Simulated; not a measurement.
# ScB (singlet): the correlation ladder at distance Sc1–B2 = 2.017 Å, def2-SVP

How much of the correlation energy of ScB (singlet) does each wave-function method recover here?

Program: an electronic-structure code, Gaussian basis. Level of theory: def2-SVP, core rule «outside noble gas», up to 10 orbitals frozen. These are calculated values, not measurements.

The runs, in order: UHF; CCSD(T) on RHF; CCSD(T) on UHF; CISD; CCSDT(Q) on RHF; CCSDT(Q) on UHF; CASSCF and MRCISD+Q, 2 electrons in 2 orbitals; CASSCF and NEVPT2, 2 electrons in 2 orbitals; Full CI.

53 further runs of the same task are left out: 33 for a known fault of the program, 20 that didn't finish. Runs told in other sessions of the task aren't counted.

### Step 1. The system

The geometry derives from a PBE0/def2-TZVP stationary point (not a proven minimum). One bond is set to the value named and the two fragments are kept rigid.

2 atoms, charge 0, spin multiplicity 1.

Atoms are counted from 1 here; the program's logs count them from 0.

Bond lengths: Sc1–B2 2.017 Å.

In the tables R marks a restricted determinant and U an unrestricted one; 'pair' is the active space of 2 electrons in 2 orbitals; energies count from the table's Hartree-Fock row.

### Step 2. UHF

Input file in.yaml:

```yaml
crystal:
  periodic: [false, false, false]
  atoms:
    - {symbol: Sc, position_ang: [0.000000, 0.000000, 0.000000]}
    - {symbol: B, position_ang: [0.000000, 0.000000, 2.017000]}
basis:
  gaussian: {orbitals: def2-SVP}
magnetization: {spin_polarized: true, initial_magnetization: 0}
hamiltonian: {xc: hf}
output: {orbitals: {seedname: orbitals}}
```

On the command line:

```sh
dft run in.yaml --threads 1 --pin off --events-out ev --progress --plain --max-ram 2393MiB
```

What it wrote, shortened:

```text
Functional definition: HF
  name "HF"
  cite "Fock, Z. Phys. 61, 126 (1930) doi:10.1007/BF01340294"
  parent pbe
[...]
492 factors; integrals over basis functions are off by at most 1.0e-3 eV
[...]
mean field -21337.51227978 eV, -784.1391131967 hartree, gradient 7.3e-6 eV, S^2 2.150963; 20 other end points of the search recorded, 0 dependent functions left out
reference -21337.51227978 eV, -784.1391131967 hartree; 13, 13 occupied and 32, 32 virtual orbitals, 492 factors
Total energy: -21337.51227978 eV, -784.1391131967 hartree
```

Wall time 6.5 s (1 thread of Arm Neoverse V1, shared host).

From the report: ⟨S²⟩ of the determinant 2.151 (pure singlet: 0.00). The determinant of HF (⟨S²⟩ 2.15) is far from a pure spin state, so its energy mixes those of several spin states; that is harmless only where they are near-degenerate.

The unrestricted solution breaks the spin symmetry, so the restricted determinant is unstable here.

### Step 3. CCSD(T) on RHF

Input file in.yaml:

```yaml
crystal:
  periodic: [false, false, false]
  atoms:
    - {symbol: Sc, position_ang: [0.000000, 0.000000, 0.000000]}
    - {symbol: B, position_ang: [0.000000, 0.000000, 2.017000]}
basis:
  gaussian: {orbitals: def2-SVP}
magnetization: {spin_polarized: false}
correlation: {method: ccsd_t, electrons: outside_noble_gas}
```

The command is unchanged.

What it wrote, shortened:

```text
Functional definition: HF
  name "HF"
  cite "Fock, Z. Phys. 61, 126 (1930) doi:10.1007/BF01340294"
  parent pbe
[...]
492 factors; integrals over basis functions are off by at most 1.0e-3 eV
[...]
mean field -21334.93615857 eV, -784.0444424882 hartree, gradient 4.9e-9 eV, S^2 0.000000; 25 other end points of the search recorded, 0 dependent functions left out; unrestricted orbitals would lower it
[...]
determinant -21334.93615857 eV, -784.0444424882 hartree, with singles and doubles -21339.53604692 eV, -784.2134852672 hartree
determinant -21334.93358511 eV, -784.0443479154 hartree, with singles and doubles -21339.13735582 eV, -784.1988336394 hartree
determinant -21334.88525754 eV, -784.0425719099 hartree, with singles and doubles -21339.44528698 eV, -784.2101499010 hartree
[...]
determinant -21334.88525754 eV, -784.0425719099 hartree, with singles and doubles -21339.45720369 eV, -784.2105878321 hartree
determinant -21334.24023639 eV, -784.0188678200 hartree, with singles and doubles -21339.01825260 eV, -784.1944566769 hartree
determinant -21334.21189254 eV, -784.0178262025 hartree, with singles and doubles -21338.99584488 eV, -784.1936332086 hartree
[...]
unrestricted determinant -21337.51227978 eV, -784.1391131967 hartree, S^2 2.1510
10 core orbitals not correlated: weight in the atoms' cores, before any rotation towards them, 0.999 or more for the frozen orbitals, at most 0.001 for the correlated occupied ones
reference -21334.93615857 eV, -784.0444424882 hartree; 3, 3 occupied and 32, 32 virtual orbitals, 492 factors
second order -3.70735094 eV of doubles, -0.00000000 eV of singles
cycle   1  -4.55422974 eV  change    6.9e-6 eV  update   5.0e-6
perturbative correction -0.58572330 eV, -0.0215249342 hartree
Total energy: -21340.07611160 eV, -784.2333322783 hartree
```

Run time: 19 s. Hardware: 1 thread of Arm Neoverse V1, shared host.

From the report: correlation -5.1400 eV; T1 0.238; largest double amplitude 0.34.

### Step 4. CCSD(T) on UHF

Changes to in.yaml since step 3:

```diff
@@ -7,3 +7,3 @@
   gaussian: {orbitals: def2-SVP}
-magnetization: {spin_polarized: false}
+magnetization: {spin_polarized: true, initial_magnetization: 0}
 correlation: {method: ccsd_t, electrons: outside_noble_gas}
```

Launched as before.

What it wrote, shortened:

```text
Functional definition: HF
  name "HF"
  cite "Fock, Z. Phys. 61, 126 (1930) doi:10.1007/BF01340294"
  parent pbe
[...]
492 factors; integrals over basis functions are off by at most 1.0e-3 eV
[...]
mean field -21337.51227978 eV, -784.1391131967 hartree, gradient 2.0e-6 eV, S^2 2.150963; 43 other end points of the search recorded, 0 dependent functions left out
determinant -21337.51227978 eV, -784.1391131967 hartree, with singles and doubles -21340.28671521 eV, -784.2410718182 hartree
determinant -21337.24358322 eV, -784.1292387801 hartree, with singles and doubles -21340.13209527 eV, -784.2353896401 hartree
determinant -21337.12941888 eV, -784.1250433182 hartree, with singles and doubles -21339.99677008 eV, -784.2304165312 hartree
determinant -21336.97976349 eV, -784.1195435839 hartree, with singles and doubles -21340.13365616 eV, -784.2354470018 hartree
[...]
determinant -21336.81860431 eV, -784.1136210932 hartree, with singles and doubles -21340.14867329 eV, -784.2359988712 hartree
determinant -21336.27546935 eV, -784.0936612517 hartree, with singles and doubles -21340.02596432 eV, -784.2314893998 hartree
10 core orbitals not correlated: weight in the atoms' cores, before any rotation towards them, 0.997 or more for the frozen orbitals, at most 0.003 for the correlated occupied ones
reference -21337.51227978 eV, -784.1391131967 hartree; 3, 3 occupied and 32, 32 virtual orbitals, 492 factors
second order -1.77644913 eV of doubles, -0.00000000 eV of singles
cycle   1  -2.79518489 eV  change   -4.7e-6 eV  update   5.2e-6
[...]
cycle   3  -2.79519626 eV  change   -1.7e-6 eV  update   2.4e-6
perturbative correction -0.19275056 eV, -0.0070834525 hartree
WARN: the results are in doubt because among natural orbitals full CI differs from the method by +0.445 eV
Total energy: -21340.50022660 eV, -784.2489182170 hartree
In doubt: among natural orbitals full CI differs from the method by +0.445 eV
```

It took 26 s on 1 thread of Arm Neoverse V1, shared host.

From the report: ⟨S²⟩ of the determinant 2.151 (pure singlet: 0.00); correlation -2.9879 eV; T1 0.086; largest double amplitude 0.08. The determinant of CCSD(T) (⟨S²⟩ 2.15) is far from a pure spin state, so its energy mixes those of several spin states; high orders of coupled cluster remove much of that, low ones don't. Mind the lines of doubt at the end of the log.

### Step 5. CISD

Input file in.yaml:

```yaml
crystal:
  periodic: [false, false, false]
  atoms:
    - {symbol: Sc, position_ang: [0.000000, 0.000000, 0.000000]}
    - {symbol: B, position_ang: [0.000000, 0.000000, 2.017000]}
basis:
  gaussian: {orbitals: def2-SVP}
correlation: {active_space: {ras: {orbitals: [3, 0, 32], electrons: 6, max_holes: 2, max_particles: 2}, fixed_orbitals: true}}
```

Same command.

What it wrote, shortened:

```text
Functional definition: HF
  name "HF"
  cite "Fock, Z. Phys. 61, 126 (1930) doi:10.1007/BF01340294"
  parent pbe
[...]
492 factors; integrals over basis functions are off by at most 1.0e-3 eV
[...]
mean field -21334.93615857 eV, -784.0444424882 hartree, gradient 4.9e-9 eV, S^2 0.000000; 21 other end points of the search recorded, 0 dependent functions left out
reference -21334.93615857 eV, -784.0444424882 hartree; 13, 13 occupied and 32, 32 virtual orbitals, 492 factors
state -21339.07363622 eV, -784.1964919874 hartree
Total energy: -21339.07363622 eV, -784.1964919874 hartree
```

Wall time 3.4 s (1 thread of Arm Neoverse V1, shared host).

From the report: 6,219 determinants.

### Step 6. CCSDT(Q) on RHF

Input file in.yaml:

```yaml
crystal:
  periodic: [false, false, false]
  atoms:
    - {symbol: Sc, position_ang: [0.000000, 0.000000, 0.000000]}
    - {symbol: B, position_ang: [0.000000, 0.000000, 2.017000]}
basis:
  gaussian: {orbitals: def2-SVP}
magnetization: {spin_polarized: false}
correlation: {method: ccsdt_q, electrons: outside_noble_gas}
```

The command is unchanged.

What it wrote, shortened:

```text
Functional definition: HF
  name "HF"
  cite "Fock, Z. Phys. 61, 126 (1930) doi:10.1007/BF01340294"
  parent pbe
[...]
849 factors; integrals over basis functions are off by at most 2.0e-7 eV
[...]
mean field -21334.93617662 eV, -784.0444431516 hartree, gradient 3.2e-8 eV, S^2 0.000000; 25 other end points of the search recorded, 0 dependent functions left out; unrestricted orbitals would lower it
[...]
determinant -21334.93617662 eV, -784.0444431516 hartree, with singles and doubles -21339.53608460 eV, -784.2134866520 hartree
determinant -21334.93360188 eV, -784.0443485318 hartree, with singles and doubles -21339.13742753 eV, -784.1988362749 hartree
determinant -21334.88527728 eV, -784.0425726355 hartree, with singles and doubles -21339.44532918 eV, -784.2101514518 hartree
determinant -21334.79499386 eV, -784.0392547811 hartree, with singles and doubles -21338.56927813 eV, -784.1779571696 hartree
[...]
determinant -21334.24024776 eV, -784.0188682376 hartree, with singles and doubles -21339.01825871 eV, -784.1944569015 hartree
determinant -21334.21190305 eV, -784.0178265889 hartree, with singles and doubles -21338.99586634 eV, -784.1936339969 hartree
[...]
unrestricted determinant -21337.51230180 eV, -784.1391140057 hartree, S^2 2.1510
10 core orbitals not correlated: weight in the atoms' cores, before any rotation towards them, 0.999 or more for the frozen orbitals, at most 0.001 for the correlated occupied ones
reference -21334.93617662 eV, -784.0444431516 hartree; 3, 3 occupied and 32, 32 virtual orbitals, 849 factors
second order -3.70740056 eV of doubles, -0.00000000 eV of singles
cycle   1  -3.95611501 eV  change   -2.5e-1 eV  update   1.9e-1
[...]
cycle  56  -5.23152522 eV  change    5.0e-8 eV  update   2.5e-7
perturbative correction -0.31005881 eV, -0.0113944510 hartree
WARN: these amplitudes may be one of several solutions (largest doubles amplitude 0.80, level shift 0.00 eV)
Total energy: -21340.47776064 eV, -784.2480926083 hartree
```

Wall time 28 s (1 thread of Arm Neoverse V1, shared host).

From the report: correlation -5.5416 eV; T1 0.229; largest double amplitude 0.80. The report flags that the cluster equations may have other roots.

### Step 7. CCSDT(Q) on UHF

Changes to in.yaml since step 6:

```diff
@@ -7,3 +7,3 @@
   gaussian: {orbitals: def2-SVP}
-magnetization: {spin_polarized: false}
+magnetization: {spin_polarized: true, initial_magnetization: 0}
 correlation: {method: ccsdt_q, electrons: outside_noble_gas}
```

The command is unchanged.

What it wrote, shortened:

```text
Functional definition: HF
  name "HF"
  cite "Fock, Z. Phys. 61, 126 (1930) doi:10.1007/BF01340294"
  parent pbe
[...]
849 factors; integrals over basis functions are off by at most 2.0e-7 eV
[...]
mean field -21337.51230180 eV, -784.1391140057 hartree, gradient 1.3e-6 eV, S^2 2.150963; 44 other end points of the search recorded, 0 dependent functions left out
determinant -21337.51230180 eV, -784.1391140057 hartree, with singles and doubles -21340.28674779 eV, -784.2410730154 hartree
determinant -21337.12944463 eV, -784.1250442643 hartree, with singles and doubles -21339.99680867 eV, -784.2304179494 hartree
determinant -21336.97979715 eV, -784.1195448209 hartree, with singles and doubles -21340.13368718 eV, -784.2354481417 hartree
determinant -21336.94344466 eV, -784.1182088915 hartree, with singles and doubles -21339.30642475 eV, -784.2050468083 hartree
[...]
determinant -21336.81863478 eV, -784.1136222131 hartree, with singles and doubles -21340.14871271 eV, -784.2360003199 hartree
determinant -21336.27549273 eV, -784.0936621108 hartree, with singles and doubles -21340.02600232 eV, -784.2314907960 hartree
10 core orbitals not correlated: weight in the atoms' cores, before any rotation towards them, 0.997 or more for the frozen orbitals, at most 0.003 for the correlated occupied ones
reference -21337.51230180 eV, -784.1391140057 hartree; 3, 3 occupied and 32, 32 virtual orbitals, 849 factors
second order -1.77645799 eV of doubles, -0.00000000 eV of singles
cycle   1  -2.19590343 eV  change   -4.2e-1 eV  update   9.2e-2
[...]
cycle  53  -3.38072812 eV  change   -1.9e-7 eV  update   3.8e-7
perturbative correction -0.26291965 eV, -0.0096621188 hartree
WARN: the results are in doubt because among natural orbitals full CI differs from the method by +1.137 eV
Total energy: -21341.15594956 eV, -784.2730155914 hartree
In doubt: among natural orbitals full CI differs from the method by +1.137 eV
```

It took 49 s on 1 thread of Arm Neoverse V1, shared host.

From the report: ⟨S²⟩ of the determinant 2.151 (pure singlet: 0.00); correlation -3.6436 eV; T1 0.106; largest double amplitude 0.40. The determinant of CCSDT(Q) (⟨S²⟩ 2.15) is far from a pure spin state, so its energy mixes those of several spin states; high orders of coupled cluster remove much of that, low ones don't. The program marks this result as in doubt; its last lines say why.

(Part 1 of 2 ends here.)
